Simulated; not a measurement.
# La⁺ in [Xe] 5d2: an all-electron calculation

Wanted: eigenvalues, radial structure and energy terms of the lanthanum ion La+.

The numbers are computed with a radial shooting solver on a logarithmic mesh, Libxc functionals (scalar-relativistic Kohn-Sham, SOGGA, spin-polarised, spherical densities, point nucleus; open shells are filled with parallel spins first), except any that are marked as measured or tabulated.

### 1 Starting point

```
element       : lanthanum (Z = 57)
charge        : +1
electrons     : 56
configuration : [Xe] 5d2
```

The outer shells:

La⁺
```
[Xe] core
5d [↑ ][↑ ][  ][  ][  ]
```

### 2 The calculation

Input:

```text
Z 57
configuration [Xe] 5d2 6s0 4f0
relativity scalar-relativistic
functional sogga,pbe
spin polarised
nucleus point
c 137.035999084
```

Started as:

```bash
$ python run_ks.py task.json out
```

This one command runs every case of the session in turn.

What does the calculation give?

The runs gave:

```
                        quantity                   value
                    total energy      -8489.3824 hartree
exchange-correlation share of it                  2.35 %
                            −T/E                  1.0578
          highest occupied level        5d up, -7.549 eV
    most extended occupied level  5d up, <r> = 2.86 bohr
 radius at density 0.001 e/bohr³               4.39 bohr
    maxima of the radial density                       4
         ionisation energy, NIST        11.185 (exp.) eV
```

What this shows: 5 principal shells are occupied and 4 maxima appear in the radial density; where shells overlap, one shows as a shoulder or not at all. Relativity lifts −T/E to 1.058. The top level binds by 7.549 eV, 67 % of the NIST ionisation energy of 11.185 eV; the potential of a semilocal functional falls off too fast, so its top eigenvalue is too shallow. Open shells are spherical and high-spin; term and fine-structure splittings are not resolved. Spin-orbit splitting is averaged out at the scalar-relativistic level.

**Sources of the measured values.**

NIST reports: ionisation energy of La⁺ 11.185 eV.

Run time: the run behind this took 0.3 s of wall time on one thread (processor not recorded).
